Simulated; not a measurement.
# K2NaTaBr6: single points about a listed cell, part 2 of 2

Aim: see how energy, forces, stress and gap of K2NaTaBr6 answer to swapped elements, other functionals. Nothing is relaxed unless a step says so.

DFT PBE, scalar-relativistic, plane waves, PAW. Earlier steps stand in the parts before.

**4. Changed: eigensolver.kind davidson, mixing.algorithm broyden, mixing.beta 0.5, mixing.ndim 4**

The input, input.yaml:

```yaml
crystal:
  lattice:
    - [0.0, 5.6887423958, 5.6887423958]
    - [5.6887423958, 0.0, 5.6887423958]
    - [5.6887423958, 5.6887423958, 0.0]
  atoms:
    - { symbol: K, position: [0.75, 0.75, 0.75] }
    - { symbol: K, position: [0.25, 0.25, 0.25] }
    - { symbol: Na, position: [0.5, 0.5, 0.5] }
    - { symbol: Os, position: [0.0, 0.0, 0.0], spin: 0.81 }
    - { symbol: Br, position: [0.761682, 0.238318, 0.238318] }
    - { symbol: Br, position: [0.238318, 0.238318, 0.761682] }
    - { symbol: Br, position: [0.238318, 0.761682, 0.761682] }
    - { symbol: Br, position: [0.238318, 0.761682, 0.238318] }
    - { symbol: Br, position: [0.761682, 0.238318, 0.761682] }
    - { symbol: Br, position: [0.761682, 0.761682, 0.238318] }
basis:
  ecutwfc: 420
kpoints:
  mp_grid: { grid: [6, 6, 6] }
hamiltonian:
  xc: pbe
scf:
  occupations: { method: gaussian, width: 0.1 }
  eigensolver: { kind: davidson }
  mixing: { algorithm: broyden, beta: 0.5, ndim: 4 }
output:
  forces: true
  eigenvalues: true
  stress: true
magnetization:
  spin_polarized: true
```

On the command line:

```sh
$ dft run input.yaml --threads 2 --pin off --max-ram 2662MiB --backend cpu --events-out ev --progress --plain --runs-dir out
```

What it wrote:

```text
Warning: RAYON_NUM_THREADS=2 ignored (pool sized by the plan → 2); use --threads N
Engine: dft, x86_64-unknown-linux-gnu
Pseudopotentials: kind: paw
Pseudopotential: K, paw, valence charge 9, recommended cutoff 420 eV (normal), K.paw
Pseudopotential: Na, paw, valence charge 9, recommended cutoff 420 eV (normal), Na.paw
Pseudopotential: Os, paw, valence charge 16, recommended cutoff 420 eV (normal), Os.paw
Pseudopotential: Br, paw, valence charge 7, recommended cutoff 420 eV (normal), Br.paw
Functional definition: PBE
  parameter kappa = 0.804
  parameter beta = 0.06672455060314922
  exchange = pbe_x(kappa = kappa, mu = beta*pi^2/3)
  correlation = pbe_c(beta = beta)
Crystal: 10 atoms, lattice volume = 368.196 Å³
Basis set: ecut = 420 eV, 7239 PW (Γ), exchange–correlation on 108×108×108 points (8 copies of the dense FFT grid, shifted against one another)
Bands: 53, of which v1, the nominal top of the filled ones, is band 43 counted from 1 (42 counted from 0)
Symmetry: 48 space group operations
Space group: Fm-3m (ITA 225), of the structure as read, at distance tolerance 7.2e-5 Å
Magnetic group: BNS 225.116 (UNI 1618), of the structure as read, at distance tolerance 7.2e-5 Å
k-points: 16 of 216
Non-local potential: K, projectors of the file, l = 0: 3, l = 1: 2, l = 2: 2
Non-local potential: Na, projectors of the file, l = 0: 3, l = 1: 2, l = 2: 1
Non-local potential: Os, projectors of the file, l = 0: 3, l = 1: 2, l = 2: 2, l = 3: 1
Non-local potential: Br, projectors of the file, l = 0: 2, l = 1: 2, l = 2: 2
PAW form: soft (Blöchl's): semilocal exchange-correlation on the pseudo side does not see the compensation charge
PAW one-centre angular grid: K, 110 points (default); XC on 64 Gauss nodes
PAW one-centre angular grid: Na, 110 points (default); XC on 64 Gauss nodes
PAW one-centre angular grid: Os, 590 points (default); XC on 64 Gauss nodes
PAW one-centre angular grid: Br, 110 points (default); XC on 64 Gauss nodes
Initial density: superposition of atomic densities (chi_scale 0.1, normalization cell, long waves kept (reshape's long-wave potential 0.03 eV rms))
Starting moments: Σ|m| = 0.81 μB on 1 of 10 sites
Initial wavefunctions: pseudopotential atomic-orbital guess
Functional: x = pbe(κ = 0.804, μ = 0.2195149727645171), c = pbe(β = 0.06672455060314922)
iter 1 solved again at ethr=8.57e-3 eV; its pass at ethr=1.00e-1 eV (dr2=7.28e0 eV) is discarded
SCF iter   1: F=—  HF=-32657.142992 eV  |F-HF|=—  |Δ(HF+E_count)|=         —  Δρ=2.24e-2 (↑2.24e-2 ↓1.94e-2)  dr2=7.55e0  dr2_m=3.77e-2  M=1.015 μB ∫|m|=1.113 μB  β_m=1.00  ethr=8.57e-3  ⟨swp⟩=9.8  Hψ=9167  notcnv=0
Mixer restart at iter 1: flushing history
preconditioner: auto → Kerker (q_TF=auto, 2.137 Å⁻¹)  [metal: Δε(μ)=0.007 eV  Ē_g=5.533 eV  σ=0.100 eV  W_gap=0.04  n_scr=58 (ndim 4)  ℏωp=12.4 eV  f_vac=0.014  D(μ)=9.61/eV (n_scr^D=58)]
spin=Collinear: Kerker preconditioning applied to the charge; magnetization (m = ρ↑ − ρ↓) channel mixes plain (no charge-response kernel on spin).
SCF iter   2: F=—  HF=-32655.407779 eV  |F-HF|=—  |Δ(HF+E_count)|=    1.74e0  Δρ=1.09e-2 (↑1.09e-2 ↓1.06e-2)  dr2=2.99e0  dr2_m=3.38e-4  M=1.001 μB ∫|m|=1.126 μB  β_m=1.00  ethr=8.57e-3  ⟨swp⟩=5.5  Hψ=3934  notcnv=0  defer=9  κ⁻¹=1.0e0(r=1)
SCF iter   3: F=—  HF=-32654.475058 eV  |F-HF|=—  |Δ(HF+E_count)|=   9.33e-1  Δρ=4.34e-3 (↑4.34e-3 ↓4.27e-3)  dr2=3.86e-1  dr2_m=5.10e-4  M=1.000 μB ∫|m|=1.120 μB  β_m=1.00  ethr=3.51e-3  ⟨swp⟩=6.9  Hψ=4829  notcnv=0  defer=7  κ⁻¹=1.6e-2(r=2)
SCF iter   4: F=—  HF=-32654.379204 eV  |F-HF|=—  |Δ(HF+E_count)|=   9.59e-2  Δρ=1.72e-3 (↑1.67e-3 ↓1.72e-3)  dr2=1.27e-1  dr2_m=1.42e-4  M=1.000 μB ∫|m|=1.117 μB  β_m=1.00  ethr=4.54e-4  ⟨swp⟩=5.6  Hψ=3985  notcnv=0  defer=29  κ⁻¹=6.1e-3(r=3)
SCF iter   5: F=—  HF=-32654.330631 eV  |F-HF|=—  |Δ(HF+E_count)|=   4.86e-2  Δρ=1.18e-3 (↑1.18e-3 ↓1.17e-3)  dr2=2.79e-2  dr2_m=4.70e-6  M=1.000 μB ∫|m|=1.123 μB  β_m=1.00  ethr=1.50e-4  ⟨swp⟩=5.6  Hψ=4533  notcnv=0  defer=16  κ⁻¹=1.8e-3(r=4)
SCF iter   6: F=—  HF=-32654.333855 eV  |F-HF|=—  |Δ(HF+E_count)|=   3.22e-3  Δρ=5.20e-4 (↑5.20e-4 ↓5.09e-4)  dr2=6.41e-3  dr2_m=2.97e-6  M=1.000 μB ∫|m|=1.122 μB  β_m=1.00  ethr=3.29e-5  ⟨swp⟩=3.3  Hψ=3279  notcnv=0  defer=11  κ⁻¹=1.1e-3(r=4)
SCF iter   7: F=—  HF=-32654.336519 eV  |F-HF|=—  |Δ(HF+E_count)|=   2.66e-3  Δρ=2.92e-4 (↑2.83e-4 ↓2.92e-4)  dr2=2.20e-3  dr2_m=1.23e-6  M=1.000 μB ∫|m|=1.120 μB  β_m=1.00  ethr=7.54e-6  ⟨swp⟩=3.2  Hψ=3593  notcnv=0  defer=9  κ⁻¹=6.9e-3(r=4)
SCF iter   8: F=—  HF=-32654.337165 eV  |F-HF|=—  |Δ(HF+E_count)|=   6.45e-4  Δρ=1.43e-4 (↑1.39e-4 ↓1.43e-4)  dr2=8.82e-4  dr2_m=2.43e-7  M=1.000 μB ∫|m|=1.120 μB  β_m=1.00  ethr=2.59e-6  ⟨swp⟩=3.3  Hψ=3233  notcnv=0  defer=9  κ⁻¹=3.9e-3(r=4)
SCF iter   9: F=—  HF=-32654.336998 eV  |F-HF|=—  |Δ(HF+E_count)|=   1.66e-4  Δρ=8.21e-5 (↑7.69e-5 ↓8.21e-5)  dr2=2.07e-4  dr2_m=1.33e-7  M=1.000 μB ∫|m|=1.121 μB  β_m=1.00  ethr=1.04e-6  ⟨swp⟩=3.4  Hψ=3656  notcnv=0  defer=11  κ⁻¹=2.9e-3(r=4)
SCF iter  10: F=—  HF=-32654.336997 eV  |F-HF|=—  |Δ(HF+E_count)|=   9.60e-7  Δρ=5.76e-5 (↑5.33e-5 ↓5.76e-5)  dr2=8.91e-5  dr2_m=1.21e-7  M=1.000 μB ∫|m|=1.120 μB  β_m=1.00  ethr=2.43e-7  ⟨swp⟩=3.2  Hψ=3217  notcnv=0  defer=7  κ⁻¹=5.5e-3(r=4)
SCF iter  11: F=—  HF=-32654.337076 eV  |F-HF|=—  |Δ(HF+E_count)|=   7.86e-5  Δρ=4.29e-5 (↑4.29e-5 ↓4.23e-5)  dr2=3.36e-5  dr2_m=1.23e-8  M=1.000 μB ∫|m|=1.120 μB  β_m=1.00  ethr=1.05e-7  ⟨swp⟩=3.2  Hψ=3328  notcnv=0  defer=6  κ⁻¹=4.9e-3(r=4)
SCF iter  12: F=—  HF=-32654.337082 eV  |F-HF|=—  |Δ(HF+E_count)|=   5.80e-6  Δρ=1.70e-5 (↑1.70e-5 ↓1.69e-5)  dr2=4.24e-6  dr2_m=1.56e-9  M=1.000 μB ∫|m|=1.120 μB  β_m=1.00  ethr=3.95e-8  ⟨swp⟩=3.2  Hψ=3658  notcnv=0  defer=7  κ⁻¹=8.3e-3(r=4)
SCF iter  13: F=—  HF=-32654.337086 eV  |F-HF|=—  |Δ(HF+E_count)|=   4.33e-6  Δρ=9.60e-6 (↑9.43e-6 ↓9.60e-6)  dr2=1.88e-6  dr2_m=5.02e-10  M=1.000 μB ∫|m|=1.120 μB  β_m=1.00  ethr=4.99e-9  ⟨swp⟩=3.2  Hψ=3539  notcnv=0  defer=6  κ⁻¹=6.1e-3(r=4)
SCF iter  14: F=—  HF=-32654.337089 eV  |F-HF|=—  |Δ(HF+E_count)|=   2.42e-6  Δρ=5.28e-6 (↑5.28e-6 ↓5.22e-6)  dr2=6.49e-7  dr2_m=6.53e-11  M=1.000 μB ∫|m|=1.120 μB  β_m=1.00  ethr=2.21e-9  ⟨swp⟩=3.1  Hψ=3370  notcnv=0  defer=6  κ⁻¹=3.2e-3(r=4)
iter 15 solved again at ethr=7.12e-11 eV; its pass at ethr=7.64e-10 eV (dr2=6.05e-8 eV) is discarded
SCF iter  15: F=—  HF=-32654.337089 eV  |F-HF|=—  |Δ(HF+E_count)|=   5.79e-7  Δρ=1.84e-6 (↑1.84e-6 ↓1.84e-6)  dr2=6.05e-8  dr2_m=4.49e-11  M=1.000 μB ∫|m|=1.120 μB  β_m=1.00  ethr=7.12e-11  ⟨swp⟩=3.1  Hψ=6825  notcnv=0  defer=4  κ⁻¹=2.1e-3(r=4)
iter 16 met the thresholds in force, and the SCF goes on: an eigenvalue changes by 0.55 meV, over its tolerance of 0.50 meV (output.eigenvalues, Limitations)
SCF iter  16: F=-32654.337089 eV  HF=-32654.337089 eV  |F-HF|=2.05e-8  |Δ(HF+E_count)|=   5.20e-8  Δρ=8.42e-7 (↑8.28e-7 ↓8.42e-7)  dr2=2.08e-8  dr2_m=1.55e-11  M=1.000 μB ∫|m|=1.120 μB  β_m=1.00  ethr=7.12e-11  ⟨swp⟩=3.1  Hψ=3768  notcnv=0  defer=4  κ⁻¹=3.1e-3(r=4)
SCF iter  17: F=-32654.337089 eV  HF=-32654.337089 eV  |F-HF|=4.66e-10  |Δ(HF+E_count)|=   2.48e-8  Δρ=5.67e-7 (↑4.83e-7 ↓5.67e-7)  dr2=8.04e-9  dr2_m=2.49e-11  M=1.000 μB ∫|m|=1.120 μB  ethr=2.44e-11  ⟨swp⟩=3.1  Hψ=3633  notcnv=0  defer=4
SCF 1 converged in 17 iterations: F = -32654.337089 eV  dr2 = 8.04e-9
  Residual-converged pass: ⟨swp⟩=2.0  Hψ=2401  notcnv=0  max |occ|·‖R‖ = 6.4e-6 eV (tolerance 6.7e-6 eV)  dr2=8.09e-9  dr2_m=2.44e-11  dr2_onsite=1.97e-10  max |Δocc| = 4.6e-12
the search or the solves at the SCF's close may have found levels that the self-consistency loop had missed (the run counts none). By its estimate they hold under 1e-12 electrons; where the run keeps them, the occupations were computed again with them
this state was not tested for a lower state beside it, because the mixer in use, unlike msr1, does not test its closes by its own steps (another_mixer; see scf.mixing.algorithm and scf.lower_state_search)
SCF converged after 17 iterations
an eigenvalue changed by more than its tolerance at an iteration that met the thresholds in force, so the SCF went on 1 time: the last check found none over its tolerance
Magnetization: 1.0000 μB (43.0000 up, 42.0000 down)
Absolute magnetization: 1.1166 μB (∫|ρ↑−ρ↓|, with the PAW one-centre terms)
Spin contamination: 0.0039 ħ² per cell (⟨S²⟩ above its minimum at these occupations)
Per-site moments (μB) at R_I (Å): [(0.0007611511768935076, 1.6602067102842781), (0.0007611511768933206, 1.6602067102842786), (-0.0019044447203183795, 1.228129227284632), (0.7339848581430528, 1.1184770109828681), (0.015526379201179566, 1.1184770109828683), (0.015526379201179627, 1.1184770109828683), (0.01552637920117956, 1.1184770109828681), (0.015526379201179625, 1.1184770109828683), (0.015526379201179595, 1.1184770109828681), (0.015526379201179588, 1.1184770109828681)]
Free energy (F): -32654.337089 eV
Harris-Foulkes:  -32654.337089 eV  (|F-HF|=4.66e-10)
Internal energy: -32654.286271 eV  (E = F + TS)
E sigma→0 (E₀):  -32654.311680 eV
Entropy (-TS):   -0.050818 eV (-5.082 meV/atom)
Fermi energy:    2.726183 eV
--- Per-component energies (eV) ---
  E_band       = -1024.292093
  E_kinetic    = 1980.991175
  E_local      = -6898.958615  (includes V_loc(G=0)·N_el)
  E_nonlocal   = 556.124933
  E_hartree    = 2494.377011
  E_xc         = -2155.562026
  E_vxc        = -1275.132319  (∫ρ·V_xc dr)
  E_paw        = -24317.889699  (= ΣΔE_a)
  E_vpaw       = -376.067520  (= ΣTr[D̂ρ^β])
  E_aug_tail   = -0.000111  (compensation charges beyond the density's cutoff)
  E_ewald      = -4313.368938
  E_smearing   = -0.050818  (= −TS)
  E_closure    = 0.000000  (closes the sum)
  Σ components = -32654.337089   (vs F -32654.337089, Δ=0.00e0)
--- Forces (eV/Å), atoms counted from 1 ---
  atom   1  K     -0.00000000     0.00000000     0.00000000
  atom   2  K      0.00000000     0.00000000    -0.00000000
  atom   3  Na     0.00000000    -0.00000000     0.00000000
  atom   4  Os     0.00000000     0.00000000     0.00000000
  atom   5  Br    -1.18840905    -0.00000000     0.00000000
  atom   6  Br     0.00000000     0.00000000    -1.18840905
  atom   7  Br     1.18840905     0.00000000    -0.00000000
  atom   8  Br     0.00000000    -1.18840905     0.00000000
  atom   9  Br    -0.00000000     1.18840905     0.00000000
  atom  10  Br     0.00000000    -0.00000000     1.18840905
  max |Σ_I F_I| component: 2.22e-16 eV/Å
--- Stress (GPa, compression-positive) ---
       -3.749248      -0.000000      -0.000000
       -0.000000      -3.749248      -0.000000
       -0.000000      -0.000000      -3.749248
  P = ⅓ Tr σ = -3.7492 GPa (-37.492 kbar)
--- Band table (eV; the first three rows and the last of 32) ---
  k-point 0 ↑: bands = ["-83.2743", "-49.4144", "-42.7221", "-42.7221", "-42.7221", "-27.7067", "-27.7065", "-21.3298", "-21.3298", "-21.3298", "-12.0014", "-11.6429", "-11.6429", "-11.6429", "-11.5807", "-11.5807", "-11.1622", "-11.1622", "-11.1622", "-11.1588", "-11.1588", "-11.1588", "-2.5307", "-1.0843", "-1.0843", "-0.8364", "-0.8364", "-0.8364", "-0.7711", "-0.7711", "-0.7711", "0.7033", "0.7033", "0.7033", "0.9022", "0.9022", "0.9022", "1.2701", "1.2701", "1.2701", "2.0200", "2.0200", "2.0200", "4.0682", "4.0682", "4.6776", "5.7902", "6.6624", "7.5800", "7.5800", "7.5800", "7.6754", "7.6754"]
  k-point 1 ↑: bands = ["-83.2743", "-49.4144", "-42.7221", "-42.7221", "-42.7221", "-27.7067", "-27.7066", "-21.3298", "-21.3298", "-21.3298", "-11.9880", "-11.6643", "-11.6398", "-11.6398", "-11.5861", "-11.5861", "-11.1609", "-11.1609", "-11.1578", "-11.1578", "-11.1578", "-11.1565", "-2.4597", "-1.1562", "-1.1562", "-0.9030", "-0.7438", "-0.7353", "-0.7353", "-0.7097", "-0.7097", "0.6167", "0.6167", "0.6913", "0.7340", "0.8827", "0.8827", "1.1999", "1.1999", "1.2317", "2.0484", "2.0685", "2.0685", "4.0014", "4.0014", "4.9708", "5.9587", "6.8011", "7.5467", "7.7819", "7.7819", "7.8432", "7.8432"]
  k-point 2 ↑: bands = ["-83.2743", "-49.4144", "-42.7221", "-42.7221", "-42.7221", "-27.7067", "-27.7066", "-21.3298", "-21.3298", "-21.3298", "-11.9551", "-11.7123", "-11.6306", "-11.6306", "-11.5998", "-11.5998", "-11.1580", "-11.1580", "-11.1559", "-11.1559", "-11.1516", "-11.1500", "-2.2927", "-1.2361", "-1.2361", "-1.0423", "-0.6889", "-0.6265", "-0.6265", "-0.5270", "-0.5270", "0.3091", "0.4177", "0.4177", "0.8156", "0.8770", "0.8770", "1.0388", "1.0388", "1.1347", "2.0798", "2.1464", "2.1464", "3.8879", "3.8879", "5.6491", "6.3968", "7.0197", "7.4462", "8.1119", "8.1119", "8.3483", "8.3483"]
  k-point 15 ↓: bands = ["-82.9010", "-49.4150", "-42.2431", "-42.2431", "-42.2431", "-27.7064", "-27.7064", "-21.3306", "-21.3306", "-21.3306", "-11.9004", "-11.7036", "-11.6429", "-11.6373", "-11.6025", "-11.5712", "-11.1579", "-11.1576", "-11.1547", "-11.1482", "-11.1444", "-11.1398", "-2.0166", "-1.4564", "-1.0664", "-0.6494", "-0.5963", "-0.5621", "-0.5116", "-0.4162", "-0.2489", "0.3114", "0.3934", "0.4794", "0.5391", "0.6875", "0.7131", "0.7213", "0.9205", "1.1854", "2.6100", "2.7573", "2.8261", "3.6109", "4.1865", "6.7920", "7.2711", "7.5636", "7.6596", "8.0237", "8.6424", "8.9047", "8.9489"]
```

Wall time 89 s (2 threads of an x86-64 CPU, shared host); peak memory 0.89 GiB.

```
    run     ending  energy change  pressure (GPa)  gap (eV)  abs. moment (μB)  force (eV/Å)  cycles  time
 step 3  converged              0            -3.7      0.00              1.12          1.19      13  70 s
variant  converged   0.0 meV/atom            -3.7      0.00              1.12          1.19      17  89 s
```

Same state: the changed solver and mixing leaves the energy within 0.5 meV/atom. Cost: 17 SCF cycles against 13.

**5. Functional and cell changed: LDA**

Against the listed cell: strain xx, yy, zz, yz, xz, xy = +1.3, +1.3, +1.3, +0.0, +0.0, +0.0 %; atoms moved by 0.10 Å root mean square, at most 0.13 Å.

The input, input.yaml:

```yaml
crystal:
  lattice:
    - [0.0, 5.5866947573, 5.5866947573]
    - [5.5866947573, 0.0, 5.5866947573]
    - [5.5866947573, 5.5866947573, 0.0]
  atoms:
    - { symbol: K, position: [0.75, 0.75, 0.75] }
    - { symbol: K, position: [0.25, 0.25, 0.25] }
    - { symbol: Na, position: [0.5, 0.5, 0.5] }
    - { symbol: Ta, position: [0.0, 0.0, 0.0], spin: 1.0 }
    - { symbol: Br, position: [0.7733868548, 0.2266131452, 0.2266131452] }
    - { symbol: Br, position: [0.2266131452, 0.2266131452, 0.7733868548] }
    - { symbol: Br, position: [0.2266131452, 0.7733868548, 0.7733868548] }
    - { symbol: Br, position: [0.2266131452, 0.7733868548, 0.2266131452] }
    - { symbol: Br, position: [0.7733868548, 0.2266131452, 0.7733868548] }
    - { symbol: Br, position: [0.7733868548, 0.7733868548, 0.2266131452] }
basis:
  ecutwfc: 420
kpoints:
  mp_grid: { grid: [6, 6, 6] }
hamiltonian:
  xc: lda
scf:
  occupations: { method: gaussian, width: 0.1 }
output:
  forces: true
  stress: true
  eigenvalues: true
  populations: true
magnetization:
  spin_polarized: true
```

On the command line:

```sh
$ dft run input.yaml --threads 2 --pin off --max-ram 2662MiB --backend cpu --events-out ev --progress --plain --runs-dir out
```

What it wrote (excerpt; [...] marks lines left out):

```text
Warning: RAYON_NUM_THREADS=2 ignored (pool sized by the plan → 2); use --threads N
[...]
[... 3 set-up lines as earlier in the session ...]
Pseudopotential: Ta, paw, valence charge 13, recommended cutoff 420 eV (normal), Ta.paw
[... 1 set-up line as earlier in the session ...]
Functional definition: SPW92
[...]
Crystal: 10 atoms, lattice volume = 348.734 Å³
Basis set: ecut = 420 eV, 6855 PW (Γ)
Bands: 52, of which v1, the nominal top of the filled ones, is band 41 counted from 1 (40 counted from 0)
[... 1 set-up line as earlier in the session ...]
Space group: Fm-3m (ITA 225), of the structure as read, at distance tolerance 7.0e-5 Å
Magnetic group: BNS 225.116 (UNI 1618), of the structure as read, at distance tolerance 7.0e-5 Å
[...]
  atom   4  Ta    -0.00000000    -0.00000000    -0.00000000
  atom   5  Br     0.77164820    -0.00000000     0.00000000
  atom   6  Br     0.00000000     0.00000000     0.77164820
  atom   7  Br    -0.77164820     0.00000000     0.00000000
  atom   8  Br     0.00000000     0.77164820     0.00000000
[...]
--- Stress (GPa, compression-positive) ---
       -1.132844      -0.000000      -0.000000
        0.000000      -1.132844       0.000000
        0.000000       0.000000      -1.132844
  P = ⅓ Tr σ = -1.1328 GPa (-11.328 kbar)
--- Band table (eV; the first three rows and the last of 32) ---
[...]
--- Löwdin populations: 10 sites ---
  site symbol       q [e]    m [muB]
     0      K      8.3010     0.0510
     1      K      8.3010     0.0510
     2     Na      8.3408    -0.0011
     3     Ta     12.5556     1.6355
     4     Br      7.3579     0.0246
     5     Br      7.3579     0.0246
     6     Br      7.3579     0.0246
     7     Br      7.3579     0.0246
     8     Br      7.3579     0.0246
     9     Br      7.3579     0.0246
  spilling = 0.004319 (of n_electrons = 82.000000)
```

Run time: 62 s. Hardware: 2 threads of an x86-64 CPU, shared host; peak memory 0.87 GiB.

Site by site:

```
atom  moment in the atom's sphere (μB)  Löwdin electrons
  K1                              0.01              8.30
  K2                              0.01              8.30
 Na3                              0.00              8.34
 Ta4                              1.01             12.56
 Br5                              0.01              7.36
 Br6                              0.01              7.36
 Br7                              0.01              7.36
 Br8                              0.01              7.36
 Br9                              0.01              7.36
Br10                              0.01              7.36
```

The Löwdin counts miss 0.35 of the 82 electrons, which the atomic orbitals do not span, so they are no charges.

**6. Summary of results**

The summary covers parts 1 to 2.

```
step                                         case  energy (meV/atom)  pressure (GPa)  largest force (eV/Å)  gap on the mesh (eV)
   3  one element swapped, cell strained: Ta → Os                n/a            -3.7                  1.19                  0.00
   5             functional and cell changed: LDA                n/a            -1.1                  0.77                  0.00
```

Other atoms or functionals have another zero of energy (n/a). A gap of 0.00 means none on the mesh at this level.

In words: Spin-orbit coupling is left out for Os, Ta.
